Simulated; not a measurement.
# O on YIn (100)

Aim: for YIn, cut and relax a (100) slab, then compare the adsorption sites of O.

Program: an electronic-structure code. Level of theory: DFT r2SCAN, scalar-relativistic, plane waves, PAW. These are calculated values, not measurements.

## 1. The system as given

The structure is cubic, space group Pm-3m (No. 221). Conventional cell: a = 3.755 Å, b = 3.755 Å, c = 3.755 Å, α = 90.00°, β = 90.00°, γ = 90.00°. Around Y (site symmetry m-3m) lie 8 In at 3.25 Å. Around In (site symmetry m-3m) lie 8 Y at 3.25 Å.

As a file:

```
CELL_PARAMETERS angstrom
3.75515 0.00000 0.00000
0.00000 3.75515 0.00000
0.00000 0.00000 3.75515
ATOMIC_POSITIONS crystal
Y 0.50000 0.50000 0.50000
In 0.00000 0.00000 0.00000
```

This cell was relaxed beforehand with the same method: volume 26.48 Å³/atom, gap on the mesh none (metal).

## 2. The slab

Miller indices refer to the conventional cell of the relaxed bulk, Pm-3m (No. 221): a = 3.755 Å, b = 3.755 Å, c = 3.755 Å, α = 90.00°, β = 90.00°, γ = 90.00°.

A (100) slab, 5.6 Å thick as cut, with 17 Å of vacuum; its outer planes are In (top) and Y (bottom).

The slab as cut. Its planes from the bottom up:

```
plane  atoms per cell  height over the lowest (Å)
    1               Y                        0.00
    2              In                        1.88
    3               Y                        3.76
    4              In                        5.63
```

## 3. The clean surface, relaxed

input.yaml reads:

```yaml
crystal:
  lattice:
    - [3.7551534845, 0.0, 0.0]
    - [0.0, 3.7551534845, 0.0]
    - [0.0, 0.0, 22.6327302268]
  atoms:
    - { symbol: "Y", position: [0.5, 0.5, 0.3755622903] }
    - { symbol: In, position: [0.0, 0.0, 0.4585207634] }
    - { symbol: "Y", position: [0.5, 0.5, 0.5414792366] }
    - { symbol: In, position: [0.0, 0.0, 0.6244377097] }
basis:
  ecutwfc: 500
kpoints:
  mp_grid: { grid: [8, 8, 1] }
hamiltonian:
  xc: r2scan
scf:
  occupations: { method: gaussian, width: 0.1 }
output:
  forces: true
  eigenvalues: true
relax:
  adjacent_minimum: "off"
  f_tol: 0.03
  max_steps: 70
  constraints: [{ sites: [0, 1] }]
efield:
  axis: 3
  dipole_correction: true
```

What it wrote:

```text
Warning: RAYON_NUM_THREADS=1 ignored (pool sized by the plan → 1); use --threads N
Engine: dft, aarch64-unknown-linux-gnu
Pseudopotentials: kind: paw
Pseudopotential: Y, paw, valence charge 11, recommended cutoff 500 eV (meta_gga), Y.paw
Pseudopotential: In, paw, valence charge 13, recommended cutoff 500 eV (meta_gga), In.paw
Functional definition: r2SCAN
  parameter k0 = 0.174
  parameter k1 = 0.065
  parameter a1 = 4.9479
  exchange = r2scan_x(k0 = k0, k1 = k1, a1 = a1)
  correlation = r2scan_c
Crystal: 4 atoms, lattice volume = 319.148 Å³
Basis set: ecut = 500 eV, 8115 PW (Γ), exchange–correlation on 120×120×720 points (64 copies of the dense FFT grid, shifted against one another)
Bands: 29, of which v1, the nominal top of the filled ones, is band 24 counted from 1 (23 counted from 0)
Symmetry: 8 space group operations
Space group: P4mm (ITA 99), of the structure as read, at distance tolerance 6.8e-5 Å
k-points: 15 of 64
Non-local potential: Y, projectors of the file, l = 0: 3, l = 1: 2, l = 2: 2, l = 3: 1
Non-local potential: In, projectors of the file, l = 0: 2, l = 1: 2, l = 2: 2, l = 3: 2
PAW form: soft (Blöchl's): semilocal exchange-correlation on the pseudo side does not see the compensation charge
PAW frozen core: Y, regenerated for the run's functional (the file was generated under x = pbe(κ = 0.804, μ = 0.2195149727645171), c = pbe(β = 0.06672455060314922))
PAW frozen core: In, regenerated for the run's functional (the file was generated under x = pbe(κ = 0.804, μ = 0.2195149727645171), c = pbe(β = 0.06672455060314922))
PAW one-centre angular grid: Y, 590 points (default); XC on 160 Gauss nodes
PAW one-centre angular grid: In, 590 points (default); XC on 289 of its mesh's 2783 points in the sphere
Initial density: superposition of atomic densities (neutral atoms: chi_scale 0, normalization atom), corrected by the library's trained network
Initial wavefunctions: pseudopotential atomic-orbital guess
Functional: x = r2scan, c = r2scan; τ floored in thin density (d = 2e-4 eV/Å³)
SCF iter   1: F=—  HF=-18943.279171 eV  |F-HF|=—  |Δ(HF+E_count)|=         —  Δρ=4.47e-3  dr2=1.09e-1  dr2_τ=1.34e-2  ethr=1.77e-3  p=-0.064 e·Å  D=-3.62e-2 V/Å  ΔV_dip=0.82 eV  dr2_dipole=1.41e-2  V_vac-E_F(+/−)=3.94/3.12 eV  ⟨swp⟩=6.8  Hψ=1797  notcnv=0
efield: sawtooth ramp at fractional position 0.9500 (placed from the atoms, in the widest stretch of the axis that holds none; the zero of the levels goes with the place), width 0.1000; the density the first Hamiltonian is built on has a dipole p = -0.064 e·Å; the dipole correction subtracts the counter field D = -3.62e-2 V/Å, which shifts the + side's vacuum level by +0.82 eV against the − side's; the planar-averaged density in the ramp window peaks in size at 4.4e-5 e/Å³
preconditioner: auto → LDOS  [metal: Δε(μ)=0.047 eV  Ē_g=11.616 eV  σ=0.100 eV  W_gap=0.25  n_scr=42 (ndim 8)  ℏωp=11.8 eV  f_vac=0.561  D(μ)=3.28/eV (n_scr^D=8)  β→1.0]
SCF iter   2: F=—  HF=-18943.335109 eV  |F-HF|=—  |Δ(HF+E_count)|=   5.59e-2  Δρ=2.47e-3  dr2=3.42e-2  dr2_τ=1.03e-3  ethr=2.27e-4  p=-0.061 e·Å  D=-3.45e-2 V/Å  ΔV_dip=0.78 eV  dr2_dipole=2.98e-3  V_vac-E_F(+/−)=3.92/3.14 eV  ⟨swp⟩=2.4  Hψ=968  notcnv=0  defer=1
SCF iter   3: F=—  HF=-18943.330622 eV  |F-HF|=—  |Δ(HF+E_count)|=   4.49e-3  Δρ=9.54e-4  dr2=4.29e-3  dr2_τ=7.51e-5  ethr=7.12e-5  p=-0.062 e·Å  D=-3.53e-2 V/Å  ΔV_dip=0.80 eV  dr2_dipole=2.77e-7  V_vac-E_F(+/−)=3.97/3.17 eV  ⟨swp⟩=2.1  Hψ=696  notcnv=0  defer=1
SCF iter   4: F=—  HF=-18943.330837 eV  |F-HF|=—  |Δ(HF+E_count)|=   2.15e-4  Δρ=3.64e-4  dr2=8.43e-4  dr2_τ=2.26e-5  ethr=8.94e-6  p=-0.058 e·Å  D=-3.29e-2 V/Å  ΔV_dip=0.74 eV  dr2_dipole=1.52e-4  V_vac-E_F(+/−)=3.94/3.20 eV  ⟨swp⟩=2.0  Hψ=709  notcnv=0  defer=1
SCF iter   5: F=—  HF=-18943.330889 eV  |F-HF|=—  |Δ(HF+E_count)|=   5.28e-5  Δρ=1.15e-4  dr2=1.87e-4  dr2_τ=2.44e-6  ethr=1.76e-6  p=-0.059 e·Å  D=-3.32e-2 V/Å  ΔV_dip=0.75 eV  dr2_dipole=2.75e-6  V_vac-E_F(+/−)=3.96/3.21 eV  ⟨swp⟩=2.0  Hψ=679  notcnv=0  defer=1
SCF iter   6: F=—  HF=-18943.330932 eV  |F-HF|=—  |Δ(HF+E_count)|=   4.26e-5  Δρ=7.34e-5  dr2=6.43e-5  dr2_τ=1.61e-6  ethr=3.90e-7  p=-0.058 e·Å  D=-3.26e-2 V/Å  ΔV_dip=0.74 eV  dr2_dipole=1.77e-5  V_vac-E_F(+/−)=3.95/3.21 eV  ⟨swp⟩=2.0  Hψ=678  notcnv=0  defer=1
SCF iter   7: F=-18943.330937 eV  HF=-18943.330942 eV  |F-HF|=4.98e-6  |Δ(HF+E_count)|=   9.86e-6  Δρ=2.00e-5  dr2=6.22e-6  dr2_τ=4.11e-8  ethr=4.69e-8  p=-0.058 e·Å  D=-3.27e-2 V/Å  ΔV_dip=0.74 eV  dr2_dipole=2.27e-6  V_vac-E_F(+/−)=3.95/3.21 eV  ⟨swp⟩=8.9  Hψ=2048  notcnv=0
SCF 1 converged in 7 iterations: F = -18943.330937 eV  dr2 = 6.22e-6
relax step   1: F+E_penalty+E_count = -18943.33093690 eV  Δ(F+E_penalty+E_count) = +0.000e0 eV  max|allowed force component| = 5.430e-1 eV/Å  Δτ_max = 0.0000 Å  (7 SCF iters, dr2 threshold 2.25e-5 eV, accepted)
Initial density: handed on by an earlier stage of this run
Initial wavefunctions: those handed on with the density
iter 1 solved again at ethr=2.96e-4 eV; its pass at ethr=3.10e-3 eV (dr2=1.42e-1 eV) is discarded
SCF iter   1: F=—  HF=-18943.095383 eV  |F-HF|=—  |Δ(HF+E_count)|=         —  Δρ=3.21e-3  dr2=1.50e-1  dr2_τ=6.53e-1  ethr=2.96e-4  p=-0.058 e·Å  D=-3.27e-2 V/Å  ΔV_dip=0.74 eV  dr2_dipole=1.02e-2  V_vac-E_F(+/−)=3.96/3.22 eV  ⟨swp⟩=1.0  Hψ=1697  notcnv=0
efield: sawtooth ramp at fractional position 0.9500 (handed on by an earlier solve), width 0.1000; the density the first Hamiltonian is built on has a dipole p = -0.058 e·Å; the dipole correction subtracts the counter field D = -3.27e-2 V/Å, which shifts the + side's vacuum level by +0.74 eV against the − side's; the planar-averaged density in the ramp window peaks in size at 2.2e-6 e/Å³
preconditioner: auto → LDOS  [metal: Δε(μ)=0.038 eV  Ē_g=11.510 eV  σ=0.100 eV  W_gap=0.21  n_scr=42 (ndim 8)  ℏωp=11.8 eV  f_vac=0.564  D(μ)=3.61/eV (n_scr^D=10)  β→1.0]
SCF iter   2: F=—  HF=-18943.399886 eV  |F-HF|=—  |Δ(HF+E_count)|=   3.05e-1  Δρ=3.66e-3  dr2=2.04e-1  dr2_τ=4.09e-3  ethr=2.96e-4  p=-0.035 e·Å  D=-2.01e-2 V/Å  ΔV_dip=0.45 eV  dr2_dipole=6.09e-2  V_vac-E_F(+/−)=3.67/3.22 eV  ⟨swp⟩=3.3  Hψ=930  notcnv=0
SCF iter   3: F=—  HF=-18943.372674 eV  |F-HF|=—  |Δ(HF+E_count)|=   2.72e-2  Δρ=1.25e-3  dr2=3.16e-2  dr2_τ=1.95e-4  ethr=2.96e-4  p=-0.053 e·Å  D=-2.98e-2 V/Å  ΔV_dip=0.67 eV  dr2_dipole=1.25e-2  V_vac-E_F(+/−)=3.89/3.21 eV  ⟨swp⟩=2.1  Hψ=759  notcnv=0
SCF iter   4: F=—  HF=-18943.370536 eV  |F-HF|=—  |Δ(HF+E_count)|=   2.14e-3  Δρ=3.12e-4  dr2=6.43e-4  dr2_τ=7.52e-5  ethr=6.59e-5  p=-0.062 e·Å  D=-3.53e-2 V/Å  ΔV_dip=0.80 eV  dr2_dipole=1.83e-4  V_vac-E_F(+/−)=4.00/3.21 eV  ⟨swp⟩=1.9  Hψ=472  notcnv=0
SCF iter   5: F=—  HF=-18943.370605 eV  |F-HF|=—  |Δ(HF+E_count)|=   6.89e-5  Δρ=9.68e-5  dr2=4.73e-5  dr2_τ=3.24e-6  ethr=1.34e-6  p=-0.063 e·Å  D=-3.56e-2 V/Å  ΔV_dip=0.81 eV  dr2_dipole=1.56e-6  V_vac-E_F(+/−)=4.01/3.21 eV  ⟨swp⟩=2.0  Hψ=675  notcnv=0  defer=1
SCF iter   6: F=-18943.370599 eV  HF=-18943.370604 eV  |F-HF|=5.06e-6  |Δ(HF+E_count)|=   3.64e-7  Δρ=2.73e-5  dr2=5.43e-6  dr2_τ=2.01e-7  ethr=3.84e-8  p=-0.063 e·Å  D=-3.55e-2 V/Å  ΔV_dip=0.80 eV  dr2_dipole=2.07e-6  V_vac-E_F(+/−)=4.01/3.21 eV  ⟨swp⟩=9.7  Hψ=2209  notcnv=0
SCF 2 converged in 6 iterations: F = -18943.370599 eV  dr2 = 5.43e-6
relax step   2: F+E_penalty+E_count = -18943.37059911 eV  Δ(F+E_penalty+E_count) = -3.966e-2 eV  max|allowed force component| = 1.146e-1 eV/Å  Δτ_max = 0.1068 Å  (6 SCF iters, dr2 threshold 1.84e-5 eV, accepted)
SCF iter   1: F=—  HF=-18943.326655 eV  |F-HF|=—  |Δ(HF+E_count)|=         —  Δρ=8.01e-4  dr2=1.21e-2  dr2_τ=7.00e-2  ethr=3.24e-4  p=-0.063 e·Å  D=-3.55e-2 V/Å  ΔV_dip=0.80 eV  dr2_dipole=1.91e-3  V_vac-E_F(+/−)=4.01/3.21 eV  ⟨swp⟩=2.3  Hψ=831  notcnv=0  defer=1
efield: sawtooth ramp at fractional position 0.9500 (handed on by an earlier solve), width 0.1000; the density the first Hamiltonian is built on has a dipole p = -0.063 e·Å; the dipole correction subtracts the counter field D = -3.55e-2 V/Å, which shifts the + side's vacuum level by +0.80 eV against the − side's; the planar-averaged density in the ramp window peaks in size at 2.1e-6 e/Å³
preconditioner: auto → LDOS  [metal: Δε(μ)=0.030 eV  Ē_g=11.491 eV  σ=0.100 eV  W_gap=0.16  n_scr=42 (ndim 8)  ℏωp=11.8 eV  f_vac=0.566  D(μ)=3.15/eV (n_scr^D=8)  β→1.0]
SCF iter   2: F=—  HF=-18943.375913 eV  |F-HF|=—  |Δ(HF+E_count)|=   4.93e-2  Δρ=1.03e-3  dr2=3.28e-2  dr2_τ=2.37e-4  ethr=2.52e-5  p=-0.049 e·Å  D=-2.80e-2 V/Å  ΔV_dip=0.63 eV  dr2_dipole=1.15e-2  V_vac-E_F(+/−)=3.85/3.22 eV  ⟨swp⟩=2.0  Hψ=971  notcnv=0  defer=1
SCF iter   3: F=—  HF=-18943.372255 eV  |F-HF|=—  |Δ(HF+E_count)|=   3.66e-3  Δρ=2.11e-4  dr2=2.55e-4  dr2_τ=1.31e-5  ethr=2.52e-5  p=-0.061 e·Å  D=-3.45e-2 V/Å  ΔV_dip=0.78 eV  dr2_dipole=8.12e-5  V_vac-E_F(+/−)=4.00/3.21 eV  ⟨swp⟩=2.0  Hψ=672  notcnv=0  defer=1
SCF iter   4: F=—  HF=-18943.372328 eV  |F-HF|=—  |Δ(HF+E_count)|=   7.37e-5  Δρ=8.32e-5  dr2=7.75e-5  dr2_τ=1.65e-6  ethr=5.32e-7  p=-0.062 e·Å  D=-3.49e-2 V/Å  ΔV_dip=0.79 eV  dr2_dipole=2.99e-5  V_vac-E_F(+/−)=4.00/3.21 eV  ⟨swp⟩=2.0  Hψ=710  notcnv=0  defer=1
SCF iter   5: F=—  HF=-18943.372455 eV  |F-HF|=—  |Δ(HF+E_count)|=   1.26e-4  Δρ=4.27e-5  dr2=7.79e-6  dr2_τ=4.86e-7  ethr=1.62e-7  p=-0.062 e·Å  D=-3.52e-2 V/Å  ΔV_dip=0.80 eV  dr2_dipole=2.50e-7  V_vac-E_F(+/−)=4.01/3.21 eV  ⟨swp⟩=2.0  Hψ=670  notcnv=0  defer=1
SCF iter   6: F=—  HF=-18943.372453 eV  |F-HF|=—  |Δ(HF+E_count)|=   1.60e-6  Δρ=7.79e-6  dr2=4.95e-7  dr2_τ=1.54e-8  ethr=1.62e-8  p=-0.062 e·Å  D=-3.52e-2 V/Å  ΔV_dip=0.80 eV  dr2_dipole=1.87e-7  V_vac-E_F(+/−)=4.01/3.21 eV  ⟨swp⟩=2.0  Hψ=685  notcnv=0  defer=1
SCF iter   7: F=—  HF=-18943.372453 eV  |F-HF|=—  |Δ(HF+E_count)|=   1.67e-7  Δρ=4.01e-6  dr2=1.36e-7  dr2_τ=2.96e-9  ethr=2.08e-10  p=-0.062 e·Å  D=-3.52e-2 V/Å  ΔV_dip=0.80 eV  dr2_dipole=4.03e-8  V_vac-E_F(+/−)=4.01/3.21 eV  ⟨swp⟩=8.8  Hψ=2112  notcnv=0
SCF iter   8: F=-18943.372453 eV  HF=-18943.372453 eV  |F-HF|=7.08e-9  |Δ(HF+E_count)|=   2.30e-8  Δρ=1.31e-6  dr2=1.78e-8  dr2_τ=3.75e-10  ethr=2.08e-10  p=-0.062 e·Å  D=-3.52e-2 V/Å  ΔV_dip=0.80 eV  dr2_dipole=4.17e-9  V_vac-E_F(+/−)=4.01/3.21 eV  ⟨swp⟩=5.1  Hψ=1533  notcnv=0
SCF 3 converged in 8 iterations: F = -18943.372453 eV  dr2 = 1.78e-8
relax step   3: F+E_penalty+E_count = -18943.37245319 eV  Δ(F+E_penalty+E_count) = -1.854e-3 eV  max|allowed force component| = 3.354e-3 eV/Å  Δτ_max = 0.0363 Å  (8 SCF iters, accepted)
iter 1 solved again at ethr=3.70e-11 eV; its pass at ethr=3.10e-3 eV (dr2=1.78e-8 eV) is discarded
SCF iter   1: F=—  HF=-18943.372453 eV  |F-HF|=—  |Δ(HF+E_count)|=         —  Δρ=1.31e-6  dr2=1.78e-8  dr2_τ=3.75e-10  ethr=3.70e-11  p=-0.062 e·Å  D=-3.52e-2 V/Å  ΔV_dip=0.80 eV  dr2_dipole=4.17e-9  V_vac-E_F(+/−)=4.01/3.21 eV  ⟨swp⟩=1.0  Hψ=1977  notcnv=0
efield: sawtooth ramp at fractional position 0.9500 (kept from the solve that this one continues, or follows in the run), width 0.1000; the density the first Hamiltonian is built on has a dipole p = -0.062 e·Å; the dipole correction subtracts the counter field D = -3.52e-2 V/Å, which shifts the + side's vacuum level by +0.80 eV against the − side's; the planar-averaged density in the ramp window peaks in size at 2.2e-6 e/Å³
preconditioner: auto → LDOS  [metal: Δε(μ)=0.061 eV  Ē_g=11.520 eV  σ=0.100 eV  W_gap=0.32  n_scr=42 (ndim 8)  ℏωp=11.8 eV  f_vac=0.565  D(μ)=3.23/eV (n_scr^D=8)  β→1.0]
SCF iter   2: F=-18943.372453 eV  HF=-18943.372453 eV  |F-HF|=6.77e-10  |Δ(HF+E_count)|=   5.97e-9  Δρ=7.55e-7  dr2=3.56e-9  dr2_τ=1.59e-10  ethr=3.70e-11  p=-0.062 e·Å  D=-3.52e-2 V/Å  ΔV_dip=0.80 eV  dr2_dipole=2.12e-10  V_vac-E_F(+/−)=4.01/3.21 eV  ⟨swp⟩=4.0  Hψ=1239  notcnv=0
SCF 4 converged in 2 iterations: F = -18943.372453 eV  dr2 = 3.56e-9
SCF converged after 2 iterations
Free energy (F): -18943.372453 eV
Harris-Foulkes:  -18943.372453 eV  (|F-HF|=6.77e-10)
Internal energy: -18943.356304 eV  (E = F + TS)
E sigma→0 (E₀):  -18943.364379 eV
Entropy (-TS):   -0.016149 eV (-4.037 meV/atom)
Fermi energy:    1.421001 eV
Dipole field:    D = -0.035231 V/Å  (p = -0.062138 e·Å, saw-weighted, corrected)
Work function:   Φ+ = 4.0090 eV   Φ− = 3.2116 eV
Levels:          The Fermi level and band energies are counted from a zero that moves with the ramp; work functions are not
--- Per-component energies (eV) ---
  E_band       = -734.526753
  E_kinetic    = 1090.546147
  E_local      = -28899.627802  (includes V_loc(G=0)·N_el)
  E_nonlocal   = 831.452655
  E_hartree    = 13788.942918
  E_xc         = -736.641661
  E_vxc        = -656.623946  (∫ρ·V_xc dr)
  E_paw        = -14047.723546  (= ΣΔE_a)
  E_vpaw       = -718.119515  (= ΣTr[D̂ρ^β])
  E_aug_tail   = 0.000022  (compensation charges beyond the density's cutoff)
  E_vtau       = 39.846486  (kinetic-family band-sum trace: ∫τ·v_τ [+ j·A + Jᵃ·Aᵃ] dr)
  E_efield     = 0.001095  (sawtooth field / dipole correction)
  E_vefield    = 0.114539  (∫n·V_field dr)
  E_ewald      = 9028.070684
  E_core_change = 1.623185  (= ΣΔE_core)
  E_smearing   = -0.016149  (= −TS)
  E_closure    = -0.000000  (closes the sum)
  Σ components = -18943.372453   (vs F -18943.372453, Δ=0.00e0)
--- Forces (eV/Å), atoms counted from 1 ---
  atom   1  Y     -0.00000000     0.00000000     0.14252676
  atom   2  In     0.00000000     0.00000000    -0.14154693
  atom   3  Y      0.00000000     0.00000000     0.00233809
  atom   4  In    -0.00000000     0.00000000    -0.00332449
  max |Σ_I F_I| component: 6.57e-6 eV/Å
--- Band table (eV; the first three rows and the last of 15) ---
  k-point 0: bands = ["-43.9117", "-43.0901", "-23.3117", "-23.0730", "-23.0730", "-22.4978", "-22.3279", "-22.3279", "-13.5809", "-13.5543", "-13.5253", "-13.5126", "-13.5126", "-13.4552", "-13.4267", "-13.4236", "-13.4236", "-13.4199", "-6.5159", "-4.9969", "-1.8591", "0.1635", "1.1741", "1.4556", "1.5233", "2.6337", "2.6337", "3.5338", "3.9627"]
  k-point 1: bands = ["-43.9098", "-43.0881", "-23.3084", "-23.1027", "-23.0704", "-22.4938", "-22.3612", "-22.3250", "-13.5769", "-13.5380", "-13.5205", "-13.5142", "-13.5110", "-13.4601", "-13.4332", "-13.4314", "-13.4239", "-13.4125", "-6.3194", "-4.8534", "-1.6604", "0.2964", "1.0031", "1.4754", "1.5333", "2.3415", "2.7415", "3.3447", "3.7268"]
  k-point 2: bands = ["-43.9054", "-43.0833", "-23.3003", "-23.1735", "-23.0642", "-22.4840", "-22.4405", "-22.3177", "-13.5725", "-13.5413", "-13.5180", "-13.4936", "-13.4828", "-13.4724", "-13.4493", "-13.4478", "-13.4253", "-13.3864", "-5.7586", "-4.4560", "-1.1219", "-0.0518", "0.6663", "1.1565", "1.6479", "2.0998", "2.9123", "3.1678", "3.4386"]
  k-point 14: bands = ["-43.8867", "-43.0633", "-23.2691", "-23.2468", "-23.2468", "-22.5196", "-22.5196", "-22.4482", "-13.5488", "-13.5488", "-13.5420", "-13.5115", "-13.5091", "-13.4680", "-13.4680", "-13.3451", "-13.3382", "-13.3065", "-3.5550", "-1.9830", "-0.8753", "-0.8753", "0.2930", "0.2930", "0.6462", "1.8910", "2.9661", "2.9661", "3.5426"]
--- Relaxed structure (3 steps of the walk, 3 accepted, 0 SCFs on fresh bases) ---
  F+E_penalty+E_count = -18943.37245319 eV   max|allowed force component| = 3.354e-3 eV/Å
  atoms:
    - { symbol: Y, position: [0.5, 0.5, 0.3755622903] }
    - { symbol: In, position: [0.0, 0.0, 0.4585207633999999] }
    - { symbol: Y, position: [0.5, 0.5, 0.5445926632710827] }
    - { symbol: In, position: [1.2821912288917227e-34, 0.0, 0.619878882413834] }
```

Wall time 97 s (1 thread of an Arm CPU, shared host); peak memory 1.1 GiB.

The steps of the relaxation:

```csv
step,energy from step 1 (eV/cell),largest force component (eV/Å)
1,0.0000,0.5430
2,-0.0397,0.1146
3,-0.0415,0.0034
```

Step 1 is the start.

The cell repeats along c, and a dipole correction in the vacuum removes the field between the copies.

Atoms 1, 2, counted from 1, stay fixed.

Read from this run: work function 4.01 eV (top face), 3.21 eV (bottom face); dipole along +c -0.062 e·Å per cell.

Plane-averaged electrostatic potential energy of an electron across the slab, counted from the Fermi level:

z (Å), V (eV) and a bar:
```
     2.51       3.21 ############################
     2.77       3.21 ############################
     3.27       3.21 ############################
     3.52       3.21 ############################
     4.02       3.20 ############################
     4.28       3.20 ############################
     4.53       3.19 ############################
     5.03       3.16 ############################
     5.28       3.13 ############################
     5.78       2.99 ############################
     6.04       2.86 ############################
     6.29       2.65 ###########################
     6.79       1.84 ##########################
     7.04       1.11 ########################
     7.54      -1.66 ##################
     7.80      -4.64 ############
     8.30     -10.17 #
     8.55     -10.70 
     8.80      -9.49 ##
     9.30      -4.21 #############
     9.56      -3.55 ###############
    10.06      -6.36 #########
    10.31      -7.01 ########
    10.56      -6.79 ########
    11.06      -3.97 ##############
    11.32      -2.93 ################
    11.82      -7.20 #######
    12.07      -9.52 ##
    12.32     -10.44 #
    12.83      -7.79 ######
    13.08      -5.59 ##########
    13.58      -6.37 #########
    13.83      -7.08 #######
    14.08      -6.87 ########
    14.59      -3.29 ###############
    14.84      -0.38 #####################
    15.34       2.79 ############################
    15.59       3.35 #############################
    16.09       3.82 ##############################
    16.35       3.91 ##############################
    16.60       3.96 ##############################
    17.10       3.99 ##############################
    17.35       4.00 ##############################
    17.85       4.01 ##############################
    18.11       4.01 ##############################
    18.36       4.01 ##############################
    18.86       4.01 ##############################
    19.11       4.01 ##############################
    19.62       4.01 ##############################
    19.87       4.01 ##############################
```

(Part 1 of 4 ends here.)
